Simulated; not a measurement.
# Sr: energies, forces and stress near the listed structure

A set of self-consistent runs on Sr under random distortions, further strains and shifts, other functionals, to map its energy surface near the listed cell.

Method: DFT PBEsol, scalar-relativistic, plane waves, PAW.

2 further runs of the same task are left out: 1 that didn't finish, 1 set aside as unsound or not needed.

### 1 The structure to begin with

Symmetry: Fm-3m, No. 225, cubic system. The conventional cell has a = 6.085 Å, b = 6.085 Å, c = 6.085 Å, α = 90.00°, β = 90.00°, γ = 90.00°. Around Sr (site symmetry m-3m) lie 12 Sr at 4.30 Å.

Structure file:

```
CELL_PARAMETERS angstrom
0.00000 3.04235 3.04235
3.04235 0.00000 3.04235
3.04235 3.04235 0.00000
ATOMIC_POSITIONS crystal
Sr 0.00000 0.00000 0.00000
```

The structure comes from the Crystallography Open Database.

### 2 A distortion of lower symmetry

Against the listed cell: strain xx, yy, zz, yz, xz, xy = +0.9, -2.1, -2.1, +0.0, +0.0, +0.0 %.

The input, input.yaml:

```yaml
crystal:
  lattice:
    - [0.0, 2.979251661, 2.979251661]
    - [3.070522161, 0.0, 2.979251661]
    - [3.070522161, 2.979251661, 0.0]
  atoms:
    - { symbol: Sr, position: [0.0, 0.0, 0.0] }
basis:
  ecutwfc: 420
kpoints:
  mp_grid: { grid: [10, 10, 10] }
hamiltonian:
  xc: pbesol
scf:
  occupations: { method: gaussian, width: 0.05 }
output:
  forces: true
  stress: true
  eigenvalues: true
```

On the command line:

```bash
$ dft run input.yaml --threads 1 --pin off --max-ram 1331MiB --backend cpu --events-out ev --progress --plain --runs-dir out
```

Standard output, shortened:

```text
Warning: RAYON_NUM_THREADS=1 ignored (pool sized by the plan → 1); use --threads N
[...]
Pseudopotentials: kind: paw
Pseudopotential: Sr, paw, valence charge 10, recommended cutoff 420 eV (normal), Sr.paw
Functional definition: PBEsol
[...]
Crystal: 1 atoms, lattice volume = 54.508 Å³
Basis set: ecut = 420 eV, 1063 PW (Γ), exchange–correlation on 60×60×60 points (8 copies of the dense FFT grid, shifted against one another)
Bands: 9, of which v1, the nominal top of the filled ones, is band 5 counted from 1 (4 counted from 0)
Symmetry: 16 space group operations
Space group: I4/mmm (ITA 139), of the structure as read, at distance tolerance 3.8e-5 Å
k-points: 102 of 1000
[...]
SCF iter   1: F=—  HF=-3492.207190 eV  |F-HF|=—  |Δ(HF+E_count)|=         —  Δρ=1.29e-3  dr2=6.90e-4  ethr=1.77e-3  ⟨swp⟩=6.9  Hψ=8134  notcnv=0
[...]
SCF iter   6: F=-3492.207714 eV  HF=-3492.207714 eV  |F-HF|=4.72e-10  |Δ(HF+E_count)|=   1.74e-8  Δρ=1.42e-6  dr2=7.57e-10  ethr=5.63e-10  ⟨swp⟩=3.6  Hψ=4387  notcnv=0
[...]
SCF converged after 6 iterations
Free energy (F): -3492.207714 eV
[...]
E sigma→0 (E₀):  -3492.206415 eV
Entropy (-TS):   -0.002597 eV (-2.597 meV/atom)
Fermi energy:    5.071640 eV
[...]
--- Forces (eV/Å), atoms counted from 1 ---
  atom   1  Sr     0.00000000    -0.00000000     0.00000000
[...]
--- Stress (GPa, compression-positive) ---
       -0.668526      -0.000000       0.000000
       -0.000000      -0.560365       0.000000
        0.000000       0.000000      -0.560365
  P = ⅓ Tr σ = -0.5964 GPa (-5.964 kbar)
--- Band table (eV; the first three rows and the last of 102) ---
  k-point 0: bands = ["-31.4575", "-13.3586", "-13.3556", "-13.3556", "1.3729", "7.2877", "7.4505", "7.4505", "8.7446"]
[...]
```

Run time: 2.9 s. Hardware: 1 thread of an Arm CPU, shared host; peak memory 0.32 GiB.

### 3 Another functional, on a distorted cell: LDA

What differs from the listed cell: strain xx, yy, zz, yz, xz, xy = -0.2, -0.2, -0.2, +0.0, +0.0, +0.0 %.

The input, input.yaml:

```yaml
crystal:
  lattice:
    - [0.0, 3.0375735105, 3.0375735105]
    - [3.0375735105, 0.0, 3.0375735105]
    - [3.0375735105, 3.0375735105, 0.0]
  atoms:
    - { symbol: Sr, position: [0.0, 0.0, 0.0] }
basis:
  ecutwfc: 420
kpoints:
  mp_grid: { grid: [10, 10, 10] }
hamiltonian:
  xc: lda
scf:
  occupations: { method: gaussian, width: 0.05 }
output:
  forces: true
  stress: true
  eigenvalues: true
```

On the command line:

```bash
$ dft run input.yaml --threads 1 --pin off --max-ram 1331MiB --backend cpu --events-out ev --progress --plain --runs-dir out
```

Standard output, shortened:

```text
Warning: RAYON_NUM_THREADS=1 ignored (pool sized by the plan → 1); use --threads N
[...]
[... 2 set-up lines as earlier in the session ...]
Functional definition: SPW92
[...]
Crystal: 1 atoms, lattice volume = 56.054 Å³
Basis set: ecut = 420 eV, 1067 PW (Γ)
Bands: 9, of which v1, the nominal top of the filled ones, is band 5 counted from 1 (4 counted from 0)
Symmetry: 48 space group operations
Space group: Fm-3m (ITA 225), of the structure as read, at distance tolerance 3.8e-5 Å
k-points: 47 of 1000
[...]
SCF iter   1: F=—  HF=-3444.275043 eV  |F-HF|=—  |Δ(HF+E_count)|=         —  Δρ=3.24e-3  dr2=1.97e-3  ethr=1.77e-3  ⟨swp⟩=6.7  Hψ=3713  notcnv=0
[...]
SCF iter   6: F=-3444.275251 eV  HF=-3444.275251 eV  |F-HF|=2.96e-10  |Δ(HF+E_count)|=   3.61e-9  Δρ=7.76e-7  dr2=4.65e-10  ethr=2.92e-10  ⟨swp⟩=3.2  Hψ=2118  notcnv=0
[...]
SCF converged after 6 iterations
Free energy (F): -3444.275251 eV
[...]
E sigma→0 (E₀):  -3444.274023 eV
Entropy (-TS):   -0.002457 eV (-2.457 meV/atom)
Fermi energy:    4.768814 eV
[...]
--- Forces (eV/Å), atoms counted from 1 ---
  atom   1  Sr     0.00000000    -0.00000000     0.00000000
[...]
--- Stress (GPa, compression-positive) ---
       -1.582802      -0.000000      -0.000000
        0.000000      -1.582802       0.000000
       -0.000000       0.000000      -1.582802
  P = ⅓ Tr σ = -1.5828 GPa (-15.828 kbar)
--- Band table (eV; the first three rows and the last of 47) ---
  k-point 0: bands = ["-31.8328", "-13.7431", "-13.7431", "-13.7431", "1.0940", "6.9678", "6.9678", "6.9678", "8.3927"]
[...]
```

Run time: 1.5 s. Hardware: 1 thread of an Arm CPU, shared host; peak memory 0.27 GiB.

### 4 Changed: ecutwfc 550 eV

input.yaml, as its differences from that of step 3:

```diff
@@ -8,3 +8,3 @@
 basis:
-  ecutwfc: 420
+  ecutwfc: "550 eV"
 kpoints:
@@ -17,3 +17,3 @@
   forces: true
+  eigenvalues: true
   stress: true
-  eigenvalues: true
```

On the command line:

```bash
$ dft run input.yaml --threads 1 --pin off --max-ram 1331MiB --backend cpu --events-out ev --progress --plain --runs-dir out
```

Standard output, shortened:

```text
Warning: RAYON_NUM_THREADS=1 ignored (pool sized by the plan → 1); use --threads N
[...]
[... 3 set-up lines as earlier in the session ...]
[...]
Crystal: 1 atoms, lattice volume = 56.054 Å³
Basis set: ecut = 550 eV, 1639 PW (Γ)
Bands: 9, of which v1, the nominal top of the filled ones, is band 5 counted from 1 (4 counted from 0)
[... 2 set-up lines as earlier in the session ...]
k-points: 47 of 1000
[...]
SCF iter   1: F=—  HF=-3444.274977 eV  |F-HF|=—  |Δ(HF+E_count)|=         —  Δρ=3.26e-3  dr2=1.98e-3  ethr=1.77e-3  ⟨swp⟩=6.6  Hψ=3744  notcnv=0
[...]
SCF iter   6: F=-3444.275343 eV  HF=-3444.275343 eV  |F-HF|=9.73e-11  |Δ(HF+E_count)|=   6.19e-9  Δρ=4.09e-7  dr2=1.19e-10  ethr=3.67e-11  ⟨swp⟩=2.9  Hψ=1956  notcnv=0
[...]
SCF converged after 6 iterations
Free energy (F): -3444.275343 eV
[...]
E sigma→0 (E₀):  -3444.274114 eV
Entropy (-TS):   -0.002457 eV (-2.457 meV/atom)
Fermi energy:    4.768775 eV
[...]
--- Forces (eV/Å), atoms counted from 1 ---
  atom   1  Sr    -0.00000000     0.00000000     0.00000000
[...]
--- Stress (GPa, compression-positive) ---
       -1.582831       0.000000      -0.000000
        0.000000      -1.582831       0.000000
        0.000000       0.000000      -1.582831
  P = ⅓ Tr σ = -1.5828 GPa (-15.828 kbar)
--- Band table (eV; the first three rows and the last of 47) ---
  k-point 0: bands = ["-31.8330", "-13.7432", "-13.7432", "-13.7432", "1.0939", "6.9678", "6.9678", "6.9678", "8.3926"]
[...]
```

It took 2.4 s on 1 thread of an Arm CPU, shared host; peak memory 0.3 GiB.

| run | ending | energy change | pressure (GPa) | gap (eV) | force (eV/Å) | cycles | time |
| --- | --- | --- | --- | --- | --- | --- | --- |
| step 3 | converged | 0 | -1.6 | 0.00 | 0.00 | 6 | 1.5 s |
| variant | converged | -0.1 meV/atom | -1.6 | 0.00 | 0.00 | 6 | 2.4 s |

Changing the cutoff leaves the energy as it was (-0.1 meV/atom). Cost: 2.4 s against 1.5 s.

### 5 A random distortion, cell strained

The change: strain xx, yy, zz, yz, xz, xy = -3.5, -2.3, -3.1, +1.0, +0.5, -0.4 %.

The input, input.yaml:

```yaml
crystal:
  lattice:
    - [0.003224891, 3.0019780155, 2.977669639]
    - [2.951870511, 0.017341395, 2.963553135]
    - [2.92248141, 2.9584724105, 0.046730496]
  atoms:
    - { symbol: Sr, position: [0.0, 0.0, 0.0] }
basis:
  ecutwfc: 420
kpoints:
  mp_grid: { grid: [10, 10, 10] }
hamiltonian:
  xc: pbesol
scf:
  occupations: { method: gaussian, width: 0.05 }
output:
  forces: true
  stress: true
  eigenvalues: true
  write_density: true
  write_potential: true
  elf: true
  volumetric_format: npy
```

On the command line:

```bash
$ dft run input.yaml --threads 1 --pin off --max-ram 1331MiB --backend cpu --events-out ev --progress --plain --runs-dir out
```

Standard output:

```text
Warning: RAYON_NUM_THREADS=1 ignored (pool sized by the plan → 1); use --threads N
Engine: dft, aarch64-unknown-linux-gnu
[... 3 set-up lines as earlier in the session ...]
  exchange = pbesol_x
  correlation = pbesol_c
Crystal: 1 atoms, lattice volume = 51.411 Å³
Basis set: ecut = 420 eV, 969 PW (Γ), exchange–correlation on 60×60×60 points (8 copies of the dense FFT grid, shifted against one another)
Bands: 9, of which v1, the nominal top of the filled ones, is band 5 counted from 1 (4 counted from 0)
Symmetry: 2 space group operations
Space group: P-1 (ITA 2), of the structure as read, at distance tolerance 3.7e-5 Å
k-points: 504 of 1000
Non-local potential: Sr, projectors of the file, l = 0: 3, l = 1: 2, l = 2: 2
PAW form: soft (Blöchl's): semilocal exchange-correlation on the pseudo side does not see the compensation charge
PAW frozen core: Sr, regenerated for the run's functional, and the local potential with it (the file was generated under x = pbe(κ = 0.804, μ = 0.2195149727645171), c = pbe(β = 0.06672455060314922))
PAW one-centre angular grid: Sr, 110 points (default); XC on 64 Gauss nodes
Initial density: superposition of atomic densities (neutral atoms: chi_scale 0, normalization atom), corrected by the library's trained network
Initial wavefunctions: pseudopotential atomic-orbital guess
Functional: x = pbesol(κ = 0.804, μ = 0.12345679012345678), c = pbesol(β = 0.046)
SCF iter   1: F=—  HF=-3492.211880 eV  |F-HF|=—  |Δ(HF+E_count)|=         —  Δρ=1.42e-3  dr2=9.07e-4  ethr=1.77e-3  ⟨swp⟩=6.9  Hψ=40711  notcnv=0
preconditioner: auto → none  [metal: Δε(μ)=0.003 eV  Ē_g=3.600 eV  σ=0.050 eV  W_gap=0.04  n_scr=8 (ndim 8)  ℏωp=7.3 eV  f_vac=0.000  D(μ)=1.65/eV (n_scr^D=14)  sad-step TF]
SCF iter   2: F=—  HF=-3492.212359 eV  |F-HF|=—  |Δ(HF+E_count)|=   4.79e-4  Δρ=7.39e-4  dr2=3.59e-4  ethr=9.07e-6  ⟨swp⟩=2.3  Hψ=11324  notcnv=0
SCF iter   3: F=—  HF=-3492.212349 eV  |F-HF|=—  |Δ(HF+E_count)|=   9.82e-6  Δρ=1.39e-4  dr2=9.78e-6  ethr=3.59e-6  ⟨swp⟩=1.6  Hψ=4841  notcnv=0
SCF iter   4: F=—  HF=-3492.212345 eV  |F-HF|=—  |Δ(HF+E_count)|=   3.99e-6  Δρ=4.31e-5  dr2=4.20e-7  ethr=9.78e-8  ⟨swp⟩=2.8  Hψ=6632  notcnv=0
iter 5 did not close the SCF: its close was put off for the readings that it lacked (scf_convergence_deferred on its scf_iter line)
SCF iter   5: F=-3492.212345 eV  HF=-3492.212345 eV  |F-HF|=6.26e-9  |Δ(HF+E_count)|=   6.46e-8  Δρ=7.58e-6  dr2=1.20e-8  ethr=4.20e-9  ⟨swp⟩=2.4  Hψ=6609  notcnv=0
SCF iter   6: F=-3492.212345 eV  HF=-3492.212345 eV  |F-HF|=1.46e-10  |Δ(HF+E_count)|=   4.52e-9  Δρ=1.09e-6  dr2=2.89e-10  ethr=1.20e-10  ⟨swp⟩=7.7  Hψ=29968  notcnv=0
SCF 1 converged in 6 iterations: F = -3492.212345 eV  dr2 = 2.89e-10
SCF converged after 6 iterations
Free energy (F): -3492.212345 eV
Harris-Foulkes:  -3492.212345 eV  (|F-HF|=1.46e-10)
Internal energy: -3492.210296 eV  (E = F + TS)
E sigma→0 (E₀):  -3492.211320 eV
Entropy (-TS):   -0.002049 eV (-2.049 meV/atom)
Fermi energy:    5.487197 eV
--- Per-component energies (eV) ---
  E_band       = -130.962655
  E_kinetic    = 241.860111
  E_local      = -753.567679  (includes V_loc(G=0)·N_el)
  E_nonlocal   = 204.327290
  E_hartree    = 188.488011
  E_xc         = -169.652738
  E_vxc        = -158.845346  (∫ρ·V_xc dr)
  E_paw        = -2644.580469  (= ΣΔE_a)
  E_vpaw       = -41.712718  (= ΣTr[D̂ρ^β])
  E_aug_tail   = -0.000001  (compensation charges beyond the density's cutoff)
  E_ewald      = -559.219168
  E_core_change = 0.134347  (= ΣΔE_core)
  E_smearing   = -0.002049  (= −TS)
  E_closure    = -0.000000  (closes the sum)
  Σ components = -3492.212345   (vs F -3492.212345, Δ=0.00e0)
--- Forces (eV/Å), atoms counted from 1 ---
  atom   1  Sr     0.00000000     0.00000000     0.00000000
  max |Σ_I F_I| component: 0.00e0 eV/Å
--- Stress (GPa, compression-positive) ---
        0.097991       0.099146      -0.118493
        0.099146       0.056627      -0.224040
       -0.118493      -0.224040       0.081372
  P = ⅓ Tr σ = 0.0787 GPa (0.787 kbar)
--- Band table (eV; the first three rows and the last of 504) ---
  k-point 0: bands = ["-30.9300", "-12.8181", "-12.8168", "-12.8159", "1.6988", "7.7621", "7.8517", "7.9892", "9.4101"]
  k-point 1: bands = ["-30.9280", "-12.8424", "-12.8218", "-12.8203", "1.8760", "7.7043", "7.8547", "7.9458", "9.2845"]
  k-point 2: bands = ["-30.9227", "-12.9102", "-12.8318", "-12.8295", "2.3795", "7.1157", "7.9798", "8.0947", "9.1818"]
  k-point 503: bands = ["-30.9115", "-13.0640", "-12.8517", "-12.8455", "4.2549", "5.5743", "7.6339", "7.8163", "10.5042"]
```

It took 19 s on 1 thread of an Arm CPU, shared host; peak memory 0.48 GiB.

Density in a lattice plane of the grid's cell (edges 4.23 and 4.16 Å, at 0.000 of the third edge), which holds Sr.

Values in e/Å³, 12 rows by 12 columns:
```
2.47 2.58 2.25 0.82 0.17 0.06 0.05 0.05 0.06 0.18 0.83 2.22
1.88 2.30 1.85 0.82 0.21 0.07 0.05 0.04 0.05 0.07 0.23 0.85
0.49 0.88 0.86 0.48 0.17 0.07 0.05 0.04 0.04 0.05 0.07 0.18
0.10 0.17 0.22 0.18 0.10 0.06 0.05 0.04 0.04 0.04 0.05 0.06
0.05 0.06 0.08 0.07 0.06 0.05 0.05 0.04 0.04 0.04 0.05 0.05
0.05 0.05 0.05 0.05 0.05 0.05 0.05 0.05 0.05 0.05 0.05 0.05
0.05 0.05 0.05 0.04 0.04 0.04 0.05 0.05 0.06 0.07 0.08 0.06
0.10 0.06 0.05 0.04 0.04 0.04 0.05 0.06 0.10 0.18 0.22 0.17
0.49 0.18 0.07 0.05 0.04 0.04 0.05 0.07 0.17 0.48 0.86 0.88
1.88 0.85 0.23 0.07 0.05 0.04 0.05 0.07 0.21 0.82 1.85 2.30
2.47 2.22 0.83 0.18 0.06 0.05 0.05 0.06 0.17 0.82 2.25 2.58
1.10 2.52 1.82 0.47 0.10 0.05 0.04 0.05 0.10 0.47 1.82 2.52
```
Columns run along the first of these edges and rows up along the second, over one cell in 12 and 12 even steps from the bottom left corner. Atoms in the plane (fractional): Sr at (0.00, 0.00).

ELF in the same plane.

Ten even steps from '0' (0.00) to '9' (0.86):
```
114799852011332101479984
656899963101233110248999
999999963101233311124799
999999863101234431111478
789998752101134443210125
345666431101134554321111
112222211001234455432110
100111100011233444443221
211111111112233333333322
222221112222222221112222
222333333333221111111111
112234444433211000111100
101123455443210011222221
311112345543110113466654
752101234443110125789998
987411113443210136899999
999742111333210136999999
699984201133210136999865
148997410123311025899741
005899631012321013699850
```
Columns run along the first of these edges and rows up along the second, over one cell in 24 and 20 even steps from the bottom left corner. Atoms in the plane (fractional): Sr at (0.00, 0.00).

Both are smooth fields of the valence electrons: close to the nuclei they are not physical.

Maxima of ELF outside the ion cores: 0.65 between the atoms, 2.9 Å from Sr.

[end of part 1 of 2]
